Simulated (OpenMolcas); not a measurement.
# Ag⁴⁺ among point charges: CASSCF and CASPT2 levels and susceptibility

How does a field of 3 point charges split the states of Ag⁴⁺, and what χT follows?

The numbers are computed with OpenMolcas 26.06 (state-averaged CASSCF and CASPT2, spin-orbit coupling by RASSI with atomic mean-field integrals), except any that are marked as measured or tabulated.

### 1 The atom as given

* Species: Ag⁴⁺ (silver, Z = 47, 43 electrons)
* Basis: ANO-RCC-VDZP [6s5p3d1f], 43 functions
* Scalar Hamiltonian: DKH2, point nucleus
* Inactive shells: 1s 2s 2p 3s 3p 3d 4s 4p
* Active space: 7 electrons in 5 orbitals (4d)
* Some configurations of this space: 4d⁷
* Orbitals: optimised for each spin and parity, averaged over all roots

The outer shells:

4d7
```
4d [↑↓][↑↓][↑ ][↑ ][↑ ]
```

The ion sits among 3 point charges of -3 e arranged as a planar triangle (D3h), 1.8 Å from the ion.

The work runs as a chain of OpenMolcas steps in one folder; each step below is one input file. Labels, J, g values, rates, χT and fits are worked out afterwards by a script from the matrices that RASSI stores.

### 2 GATEWAY and SEWARD: basis and integrals

Input file a.inp:

```
&GATEWAY
Coord
1

Ag 0.0 0.0 0.0
Basis=ANO-RCC-VDZP
Group=NoSym
NoMove
AngMom=0.0 0.0 0.0
AMFI
XField
3 Angstrom 0
1.800000 0.000000 0.000000 -3.000000
-0.900000 1.558846 0.000000 -3.000000
-0.900000 -1.558846 0.000000 -3.000000
&SEWARD
```

The program printed:

```text
Basis set label: AG.ANO-RCC...6S5P3D1F.

      Electronic valence basis set:
      ------------------
      Associated Effective Charge  47.000000 au
      Associated Actual Charge     47.000000 au
      Nuclear Model: Point charge

      Shell  nPrim  nBasis  Cartesian Spherical Contaminant
         s      21       6        X
         p      18       5        X
         d      13       3                 X
         f       6       1                 X
                  Relativistic Douglas-Kroll-Hess integrals:
                    - DKH order of Hamiltonian: 2
                    - DKH order of Properties : 0
                  Atomic mean-field integrals
```

### 3 CASSCF: quartets, 10 roots

Input file a.inp:

```
&RASSCF
FileOrb=start.orb
Symmetry=1
Spin=4
nActEl=7 0 0
Inactive=18
Ras2=5
CIRoot=10 10 1
SDav=10
CIMx=300
Iter=120 100
PrWF=0.3
OrbListing=Nothing
MaxOrb=0
>>> COPY $Project.JobIph JOB001
```

start.orb holds the contracted functions of the basis, ordered by shell, or the orbitals of the step before.

The program printed, shortened:

```text
[...]
      Number of active orbitals                  5
[...]
      Spin quantum number                      1.5
[...]
      Active orbitals                            5
[...]
      Number of CSFs                            10
      Number of root(s) required                10
[...]
      Convergence after  8 iterations
[...]
      Natural orbitals and occupation numbers for root  1
      sym 1:   1.000000   1.046807   1.953193   1.953193   1.046807
      Natural orbitals and occupation numbers for root  2
      sym 1:   1.046807   1.953193   1.953193   1.046807   1.000000
      Natural orbitals and occupation numbers for root  3
      sym 1:   1.016367   1.983633   1.000000   1.983633   1.016367
::    RASSCF root number  1 Total energy:  -5318.55239418
::    RASSCF root number  2 Total energy:  -5318.55239418
::    RASSCF root number  3 Total energy:  -5318.55013266
[...]
::    RASSCF root number  7 Total energy:  -5318.47233538
::    RASSCF root number  8 Total energy:  -5318.43197824
::    RASSCF root number  9 Total energy:  -5318.43197823
::    RASSCF root number 10 Total energy:  -5318.32079200
```

### 4 CASSCF: doublets, 40 roots

Input file a.inp:

```
&RASSCF
FileOrb=start.orb
Symmetry=1
Spin=2
nActEl=7 0 0
Inactive=18
Ras2=5
CIRoot=40 40 1
SDav=40
CIMx=300
Iter=120 100
PrWF=0.3
OrbListing=Nothing
MaxOrb=0
>>> COPY $Project.JobIph JOB002
```

The program printed, shortened:

```text
[...]
      Number of active orbitals                  5
[...]
      Spin quantum number                      0.5
[...]
      Active orbitals                            5
[...]
      Number of CSFs                            40
      Number of root(s) required                40
[...]
      Convergence after  7 iterations
[...]
      Natural orbitals and occupation numbers for root  1
      sym 1:   1.874251   0.242473   1.923877   1.872960   1.086438
      Natural orbitals and occupation numbers for root  2
      sym 1:   1.086417   1.872960   1.923888   1.874251   0.242484
      Natural orbitals and occupation numbers for root  3
      sym 1:   0.998516   1.500001   1.999998   1.499998   1.001487
::    RASSCF root number  1 Total energy:  -5318.49089686
::    RASSCF root number  2 Total energy:  -5318.49089685
::    RASSCF root number  3 Total energy:  -5318.48080195
[...]
::    RASSCF root number 27 Total energy:  -5318.35511603
::    RASSCF root number 28 Total energy:  -5318.35511603
::    RASSCF root number 29 Total energy:  -5318.32716597
::    RASSCF root number 30 Total energy:  -5318.32674676
```

### 5 RASSI: spin-orbit coupling between the states

Input file a.inp:

```
&RASSI
NrOfJobIphs=2 10 40
1 2 3 4 5 6 7 8 9 10
1 2 3 4 5 6 7 8 9 10 11 12 13 14 15 16 17 18 19 20 21 22 23 24 25 26 27
28 29 30 31 32 33 34 35 36 37 38 39 40
IphNames
JOB001
JOB002
EJob
SpinOrbit
DIPRint=1.0
SOCoupling=1000.0
Subsets=2
Property=9
'ANGMOM' 1 'ANGMOM' 2 'ANGMOM' 3 'MLTPL  1' 1 'MLTPL  1' 2 'MLTPL  1' 3
'AMFI' 1 'AMFI' 2 'AMFI' 3
SOProperty=3
'ANGMOM' 1 'ANGMOM' 2 'ANGMOM' 3
```

The program printed:

```text
SPIN-FREE ENERGIES:
  (Shifted by EMIN (a.u.) =      -5318.5523941804)

 SF State       Relative EMIN(au)   Rel lowest level(eV)    D:o, cm**(-1)      L_eff

     1             0.0000000000        0.0000000000              0.0000         2.5
     2             0.0000000000        0.0000000000              0.0000         2.5
     3             0.0022615189        0.0615390642            496.3460         2.8
     4             0.0570890175        1.5534713055          12529.5911         3.0
     5             0.0570890265        1.5534715515          12529.5931         3.0
    11             0.0614973200        1.6734273279          13497.1016         3.3
    12             0.0614973277        1.6734275378          13497.1033         3.3
    13             0.0715922285        1.9481237823          15712.6780         5.0
    14             0.0715922285        1.9481237823          15712.6780         5.0
     6             0.0800291618        2.1777044314          17564.3708         3.0
     7             0.0800588026        2.1785110002          17570.8762         3.0
    15             0.0823981888        2.2421689425          18084.3121         4.4
    16             0.0823981888        2.2421689425          18084.3121         4.4
    17             0.0844124769        2.2969805132          18526.3973         4.1
    18             0.0846502944        2.3034518564          18578.5922         4.1
    19             0.0891553538        2.4260407679          19567.3384         2.0
    20             0.0891553538        2.4260407679          19567.3384         2.0
    21             0.1080338355        2.9397504252          23710.6862         3.0
    22             0.1107147257        3.0127011637          24299.0736         3.9
    23             0.1107147265        3.0127011848          24299.0738         3.9
    24             0.1108462296        3.0162795677          24327.9354         2.0
     8             0.1204159439        3.2766847593          26428.2449         1.8
     9             0.1204159464        3.2766848266          26428.2454         1.8
    25             0.1462640204        3.9800467531          32101.2420         4.6
    26             0.1462640204        3.9800467531          32101.2420         4.6
    27             0.1528451296        4.1591278578          33545.6285         3.3
    28             0.1528451336        4.1591279674          33545.6294         3.3
    29             0.1586974362        4.3183772325          34830.0613         3.1
    30             0.1714474781        4.6653235473          37628.3721         4.6
    31             0.1716043165        4.6695913382          37662.7941         4.6
    32             0.1737547448        4.7281074735          38134.7586         4.0
    33             0.1790617508        4.8725184618          39299.5117         3.9
    34             0.1790617531        4.8725185252          39299.5123         3.9
    35             0.1897128157        5.1623487029          41637.1503         4.6
    36             0.1897128212        5.1623488547          41637.1515         4.6
    37             0.1972781530        5.3682120194          43297.5499         2.2
    38             0.1972781550        5.3682120727          43297.5503         2.2
    39             0.2252282121        6.1287718719          49431.8788         3.4
    40             0.2256474219        6.1401791522          49523.8847         3.4
    10             0.2316021837        6.3022164749          50830.8039         1.3
Eigenvalues of complex Hamiltonian:
   -----------------------------------
  (Shifted by EMIN (a.u.) =      -5318.5523941804)

 SO State       Relative EMIN(au)   Rel lowest level(eV)    D:o, cm**(-1)     J-value

     1            -0.0129869528        0.0000000000              0.0000         4.1
     2            -0.0129869528        0.0000000000              0.0000         4.1
     3            -0.0116822261        0.0355034225            286.3544         3.7
     4            -0.0116822261        0.0355034225            286.3544         3.7
     5            -0.0078014586        0.1411044864           1138.0844         2.8
     6            -0.0078014586        0.1411044864           1138.0844         2.8
     7             0.0011031461        0.3834111239           3092.4193         2.8
     8             0.0011031461        0.3834111239           3092.4193         2.8
     9             0.0051515853        0.4935747670           3980.9490         2.3
    10             0.0051515853        0.4935747670           3980.9490         2.3
    11             0.0122469659        0.6866499083           5538.2050         1.7
    12             0.0122469659        0.6866499083           5538.2050         1.7
    13             0.0405516531        1.4568596842          11750.3658         2.9
    14             0.0405516531        1.4568596842          11750.3658         2.9
    15             0.0489069783        1.6842196656          13584.1477         3.0
    16             0.0489069783        1.6842196656          13584.1477         3.0
    17             0.0517152531        1.7606367146          14200.4928         2.8
    18             0.0517152531        1.7606367146          14200.4928         2.8
    19             0.0546063479        1.8393074118          14835.0147         1.9
    20             0.0546063479        1.8393074118          14835.0147         1.9
    21             0.0561207724        1.8805170040          15167.3925         3.0
    22             0.0561207724        1.8805170040          15167.3925         3.0
    23             0.0640653399        2.0966996986          16911.0235         2.6
    24             0.0640653399        2.0966996986          16911.0235         2.6
    25             0.0661099840        2.1523372983          17359.7710         3.2
    26             0.0661099840        2.1523372983          17359.7710         3.2
    27             0.0667160238        2.1688284803          17492.7814         1.9
    28             0.0667160238        2.1688284803          17492.7814         1.9
    29             0.0697072113        2.2502228390          18149.2712         2.2
    30             0.0697072113        2.2502228390          18149.2712         2.2
    31             0.0711606453        2.2897727942          18468.2631         2.0
    32             0.0711606453        2.2897727942          18468.2631         2.0
    33             0.0803116273        2.5387837002          20476.6715         2.7
    34             0.0803116273        2.5387837002          20476.6715         2.7
    35             0.0815756656        2.5731799337          20754.0958         2.0
    36             0.0815756656        2.5731799337          20754.0958         2.0
    37             0.0852982256        2.6744759507          21571.1033         1.9
    38             0.0852982256        2.6744759507          21571.1033         1.9
    39             0.0873161850        2.7293874244          22013.9942         2.5
    40             0.0873161850        2.7293874244          22013.9942         2.5
    41             0.0939465110        2.9098077849          23469.1825         1.4
Weights of the five most important spin-orbit-free states for each spin-orbit state.

 SO State  Total energy (au)           Spin-free states, spin, and weights
 -------------------------------------------------------------------------------------------------------
    1        -0.012987       3 1.5  0.4952    1 1.5  0.2402    2 1.5  0.2402   21 0.5  0.0095   23 0.5  0.0032
    2        -0.012987       3 1.5  0.4952    1 1.5  0.2402    2 1.5  0.2402   21 0.5  0.0095   23 0.5  0.0032
    3        -0.011682       2 1.5  0.3411    1 1.5  0.3411    3 1.5  0.2766    4 1.5  0.0054    5 1.5  0.0054
    4        -0.011682       2 1.5  0.3411    1 1.5  0.3411    3 1.5  0.2766    4 1.5  0.0054    5 1.5  0.0054
    5        -0.007801       2 1.5  0.4792    1 1.5  0.4792    4 1.5  0.0098    5 1.5  0.0098   11 0.5  0.0090
    6        -0.007801       2 1.5  0.4792    1 1.5  0.4792    4 1.5  0.0098    5 1.5  0.0098   11 0.5  0.0090
    7         0.001103       2 1.5  0.4662    1 1.5  0.4662    3 1.5  0.0460   24 0.5  0.0067   19 0.5  0.0043
    8         0.001103       2 1.5  0.4662    1 1.5  0.4662    3 1.5  0.0460   24 0.5  0.0067   19 0.5  0.0043
    9         0.005152       3 1.5  0.7034    1 1.5  0.1237    2 1.5  0.1237   20 0.5  0.0174   19 0.5  0.0174
   10         0.005152       3 1.5  0.7034    1 1.5  0.1237    2 1.5  0.1237   20 0.5  0.0174   19 0.5  0.0174
   11         0.012247       3 1.5  0.4283    1 1.5  0.2705    2 1.5  0.2705   21 0.5  0.0145   29 0.5  0.0036
   12         0.012247       3 1.5  0.4283    1 1.5  0.2705    2 1.5  0.2705   21 0.5  0.0145   29 0.5  0.0036
```

These steps took 16 s in all on 1 thread, shared host.

Spin-free states, with their symmetry labels:

```tsv
state	degeneracy	E (cm-1)	free-ion L (%)
4E	2	0	F (70)
4A2	1	496	F (89)
4E	2	12530	F (100)
2E	2	13497	F (32)
2E	2	15713	H (100)
4A1	1	17564	F (100)
4A2	1	17571	F (100)
2E	2	18084	G (59)
2A2	1	18526	G (59)
2A1	1	18579	G (59)
2E	2	19567	D (50)
2A1	1	23711	D (54)
2E	2	24299	G (62)
2A2	1	24328	P (74)
4E	2	26428	P (70)
2E	2	32101	H (59)
2E	2	33546	G (54)
2A1	1	34830	D (51)
2A1	1	37628	H (64)
2A2	1	37663	H (64)
2A2	1	38135	H (58)
2E	2	39300	H (42)
2E	2	41637	H (78)
2E	2	43298	D (49)
```

With spin-orbit coupling:

```
E (cm-1)  Degeneracy  Label  2S+1                g
     0.0           2   E1/2     4   1.47 6.19 6.19
   286.4           2   E3/2     4   0.00 0.00 4.51
    1138           2   E1/2     4   0.00 0.00 7.92
    3092           2   E1/2     4   2.20 4.10 4.10
    3981           2   E3/2     4   0.00 0.00 5.39
    5538           2   E1/2     4   1.99 1.99 2.29
   11750           2   E1/2     4   0.01 0.01 9.62
   13584           2   E1/2     4   0.01 0.01 5.79
   14200           2   E3/2     2   0.00 0.00 2.10
   14835           2   E3/2     4  0.00 0.00 10.82
   15167           2   E3/2     4   0.00 0.00 2.13
   16911           2   E1/2     4   0.10 0.10 1.84
   17360           2   E1/2     2   0.15 0.15 5.57
   17493           2   E1/2     2  0.00 0.00 11.95
   18149           2   E1/2     4   0.13 0.13 7.41
   18468           2   E3/2     2   0.00 0.00 9.46
   20477           2   E1/2     4   0.01 0.01 7.49
   20754           2   E3/2     2   0.00 0.00 3.70
   21571           2   E1/2     4   0.02 0.02 4.05
   22014           2   E1/2     2   0.02 0.02 4.60
   23469           2   E3/2     4   0.00 0.00 0.14
   23528           2   E1/2     2   1.34 2.58 2.58
   23749           2   E3/2     2   0.00 0.00 9.57
   24822           2   E1/2     2   0.03 0.03 7.31
```

The table of states holds 24 of 33 computed; the rest, higher up, is left out. Labels of spin-orbit levels are those of the rotation subgroup (D3 for D3h). Principal g values are given for doublets only; a zero marks a field direction without first-order Zeeman splitting.

Powder χT (cm³ K/mol): 2.48 at 2 K, 2.51 at 5 K, 2.57 at 10 K, 2.67 at 20 K, 2.99 at 50 K, 3.46 at 100 K, 3.77 at 150 K, 3.94 at 200 K, 4.05 at 250 K, 4.12 at 300 K.

Orbitals of the lowest block (energies include the constant potential of the surroundings):

```tsv
shell	space	energy (hartree)	mean occupation	⟨r²⟩ (bohr²)
1s	inactive	-941.4820	2.000	0.00127
2s	inactive	-141.3869	2.000	0.0213
2p	inactive	-126.6111	6.000	0.0169
3s	inactive	-26.8861	2.000	0.154
3p	inactive	-21.8947	6.000	0.155
3d	inactive	-13.9976	10.000	0.141
4s	inactive	-3.7261	2.000	0.943
4p	inactive	-2.1556	6.000	1.10
4d	RAS2		7.000	1.82
```

### 6 CASPT2: IPEA 0.25, imaginary shift 0.1 (closed shells correlated: 4s 4p)

Input file a.inp:

```
>>> COPY JOB001 $Project.JobIph
&CASPT2
Multistate=10 1 2 3 4 5 6 7 8 9 10
NoMult
Frozen=14
IPEA=0.25
Imaginary=0.1
MaxIter=60
WThr=0.0 0.3 0.05
PrWF=0.5
NoMix
>>> COPY JOB002 $Project.JobIph
&CASPT2
Multistate=40 1 2 3 4 5 6 7 8 9 10 11 12 13 14 15 16 17 18 19 20 21 22
23 24 25 26 27 28 29 30 31 32 33 34 35 36 37 38 39 40
NoMult
Frozen=14
IPEA=0.25
Imaginary=0.1
MaxIter=60
WThr=0.0 0.3 0.05
PrWF=0.5
NoMix
```

The program printed, shortened:

```text
[...]
      Active orbitals                            5
[...]
      E2 (Variational):          -0.2536584343
      Total energy:           -5318.8060526147
[...]
::    CASPT2 Root  1     Total energy:  -5318.80605261
::    CASPT2 Root  2     Total energy:  -5318.80605266
[...]
::    CASPT2 Root 27     Total energy:  -5318.61672455
::    CASPT2 Root 28     Total energy:  -5318.61672175
::    CASPT2 Root 29     Total energy:  -5318.58894808
::    CASPT2 Root 30     Total energy:  -5318.58866935
```

Time for this run: 7 s (1 thread, shared host).

SS-CASPT2: lowest energy less the reference's lowest, -0.2537 hartree; reference weights 0.953 to 0.958.

States without spin-orbit coupling:

```tsv
state	degeneracy	E (cm-1)	free-ion L (%)
4E	2	0	F (70)
4A2	1	1289	F (89)
2E	2	11698	F (32)
4E	2	13523	F (100)
2E	2	15057	H (100)
2E	2	16703	D (50)
2A2	1	17341	G (59)
2A1	1	17379	G (59)
2E	2	18056	G (59)
4A1	1	18514	F (100)
4A2	1	18530	F (100)
2A2	1	22059	P (74)
2A1	1	22246	D (54)
2E	2	22882	G (62)
4E	2	26076	P (70)
2E	2	31759	H (59)
2E	2	32447	G (54)
2A1	1	33673	D (51)
2A2	1	36774	H (58)
2A1	1	37414	H (64)
2A2	1	37443	H (64)
2E	2	38321	H (42)
2E	2	41553	D (49)
2E	2	41617	H (78)
```

With spin-orbit coupling:

```json
{"E (cm-1)": "0", "Degeneracy": "2", "Label": "E1/2", "2S+1": "4", "g": "1.32 6.05 6.05"}
{"E (cm-1)": "74", "Degeneracy": "2", "Label": "E3/2", "2S+1": "4", "g": "0.00 0.00 4.33"}
{"E (cm-1)": "790", "Degeneracy": "2", "Label": "E1/2", "2S+1": "4", "g": "0.00 0.00 7.91"}
{"E (cm-1)": "2760", "Degeneracy": "2", "Label": "E1/2", "2S+1": "4", "g": "2.43 3.94 3.94"}
{"E (cm-1)": "4110", "Degeneracy": "2", "Label": "E3/2", "2S+1": "4", "g": "0.00 0.00 5.54"}
{"E (cm-1)": "5520", "Degeneracy": "2", "Label": "E1/2", "2S+1": "4", "g": "1.95 1.95 2.20"}
{"E (cm-1)": "12120", "Degeneracy": "2", "Label": "E3/2", "2S+1": "2", "g": "0.00 0.00 2.15"}
{"E (cm-1)": "12160", "Degeneracy": "2", "Label": "E1/2", "2S+1": "4", "g": "0.03 0.03 9.49"}
{"E (cm-1)": "13780", "Degeneracy": "2", "Label": "E1/2", "2S+1": "4", "g": "0.02 0.02 5.60"}
{"E (cm-1)": "14840", "Degeneracy": "2", "Label": "E3/2", "2S+1": "2", "g": "0.00 0.00 10.26"}
{"E (cm-1)": "15060", "Degeneracy": "2", "Label": "E3/2", "2S+1": "4", "g": "0.00 0.00 2.63"}
{"E (cm-1)": "15740", "Degeneracy": "2", "Label": "E1/2", "2S+1": "2", "g": "0.06 0.06 5.83"}
{"E (cm-1)": "16510", "Degeneracy": "2", "Label": "E1/2", "2S+1": "2", "g": "0.00 0.00 11.95"}
{"E (cm-1)": "17110", "Degeneracy": "2", "Label": "E1/2", "2S+1": "4", "g": "0.28 0.28 1.59"}
{"E (cm-1)": "18060", "Degeneracy": "2", "Label": "E1/2", "2S+1": "2", "g": "0.08 0.08 7.32"}
{"E (cm-1)": "18150", "Degeneracy": "2", "Label": "E3/2", "2S+1": "2", "g": "0.00 0.00 9.84"}
{"E (cm-1)": "18500", "Degeneracy": "2", "Label": "E3/2", "2S+1": "2", "g": "0.00 0.00 3.22"}
{"E (cm-1)": "20430", "Degeneracy": "2", "Label": "E1/2", "2S+1": "2", "g": "0.26 0.26 4.40"}
{"E (cm-1)": "20460", "Degeneracy": "2", "Label": "E1/2", "2S+1": "4", "g": "0.26 0.26 7.77"}
{"E (cm-1)": "21600", "Degeneracy": "2", "Label": "E1/2", "2S+1": "2", "g": "1.39 1.97 1.97"}
{"E (cm-1)": "22170", "Degeneracy": "2", "Label": "E1/2", "2S+1": "4", "g": "0.02 0.02 4.11"}
{"E (cm-1)": "22480", "Degeneracy": "2", "Label": "E1/2", "2S+1": "2", "g": "0.32 0.64 0.64"}
{"E (cm-1)": "23330", "Degeneracy": "2", "Label": "E3/2", "2S+1": "2", "g": "0.00 0.00 9.75"}
{"E (cm-1)": "23380", "Degeneracy": "2", "Label": "E1/2", "2S+1": "2", "g": "0.51 1.05 1.05"}
```

Powder χT (cm³ K/mol): 2.42 at 2 K, 2.54 at 5 K, 2.73 at 10 K, 3.10 at 20 K, 3.71 at 50 K, 3.87 at 100 K, 3.90 at 150 K, 3.93 at 200 K, 3.96 at 250 K, 3.99 at 300 K.

### 7 The methods side by side

A. CASSCF
B. SS-CASPT2, IPEA 0.25, imaginary shift 0.1 (closed shells correlated: 4s 4p)

```tsv
method	ground state	first state of that spin (cm-1)	first gap with spin-orbit (cm-1)	χT at 300 K
A	4E	4A2 496.3	286.4	4.12
B	4E	4A2 1289	74.4	3.99
```

### 8 Results

| quantity | value |
| --- | --- |
| method | SS-CASPT2, IPEA 0.25, imaginary shift 0.1 (closed shells correlated: 4s 4p) |
| spin-free ground state | 4E, 2-fold in its orbital part |
| first state of the same spin within the active space | 4A2 at 1290 cm⁻¹ |
| lowest level | 2-fold E1/2, g = 1.32, 6.05, 6.05 |
| next level | 74.4 cm⁻¹ |
| χT at 300 K | 3.99 cm³ K/mol |
| effective moment at 300 K | 5.65 μB |

Cost by method:

```tsv
method	time of its own steps	time with the reference
A. CASSCF	16 s	16 s
B. SS-CASPT2, IPEA 0.25, imaginary shift 0.1, +4s 4p	7 s	23 s
```

Times are of one thread on a shared host.

**Reading.** The spin-free ground state (4E) comes to 70 % from free-ion F terms and keeps the highest spin of the shell. χT at 300 K is 3.99, against 1.88 cm³ K/mol for the spin alone, so orbital moment adds to it. An active space of the d shell alone favours high spin; real ions in strong fields can be low spin. CASPT2 does not keep the components of a term degenerate, and the means are used. The field of point charges can differ much from that of real complexes. With metal d orbitals alone active, the gaps between spin states are rough; where two lie within a few thousand cm-1, their order is open. This is an electrostatic model: the charges have no orbitals.
